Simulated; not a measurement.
# Po⁷⁰⁺ in [Ne] 3s2 3p2: an all-electron calculation

An exercise on one series of results from a longer session: the logs are not shown, and one member is left open.

The numbers are computed with a radial shooting solver on a logarithmic mesh, Libxc functionals (scalar-relativistic Kohn-Sham, LDA (Slater exchange, Perdew-Wang correlation), spin-polarised, spherical densities, finite nucleus; open shells are filled with parallel spins first), except any that are marked as measured or tabulated.

## The atom as given

| Item | Value |
| --- | --- |
| element | polonium (Z = 84) |
| charge | +70 |
| electrons | 14 |
| configuration | [Ne] 3s2 3p2 |
| nuclear rms radius | 5.5628 fm |

The outer shells:

Po⁷⁰⁺
```
[Ne] core
3s [↑↓]
3p [↑ ][↑ ][  ]
```

The first run:

Settings of this run:

```text
Z 84
configuration [Ne] 3s2 3p2 4s0 3d0
relativity scalar-relativistic
functional lda,pw
spin polarised
nucleus finite rms 5.5628 fm
c 137.035999084
```

Among the steps run: Self-consistent calculation.

One table of the session follows, with a row left open; its other results are not shown here.

It belongs to the step «Shells». Radial moments (bohr):

```
  level      <r>  outermost maximum (interpolated)  90 % within  nodes
  1s up  0.01554                           0.00949       0.0285      0
1s down  0.01554                           0.00949       0.0285      0
  2s up  0.06472                            0.0550        0.101      1
2s down  0.06471                            0.0550        0.100      1
  2p up  0.05885                            0.0459       0.0958      0
2p down  0.05884                            0.0459       0.0958      0
  3s up        ?                                 ?            ?      ?
3s down   0.1566                             0.149        0.228      2
  3p up   0.1555                             0.147        0.231      1
3p down   0.1556                             0.147        0.231      1
  3d up   0.1378                             0.117        0.209      0
3d down   0.1377                             0.117        0.209      0
  4s up   0.2913                             0.295        0.411      3
4s down   0.2919                             0.295        0.411      3
```

**Question.** Estimate the row for 3s up.

As computed: <r>: 0.1565; outermost maximum (interpolated): 0.149; 90 % within: 0.228; nodes: 2. In the column «<r>» it lies between 3p down (0.1556) and 3s down (0.1566).

Limits of these values: Open shells are spherical and high-spin; term and fine-structure splittings are not resolved.

Time and hardware: the run behind this took 0.12 s (wall time) on one thread (processor not recorded).
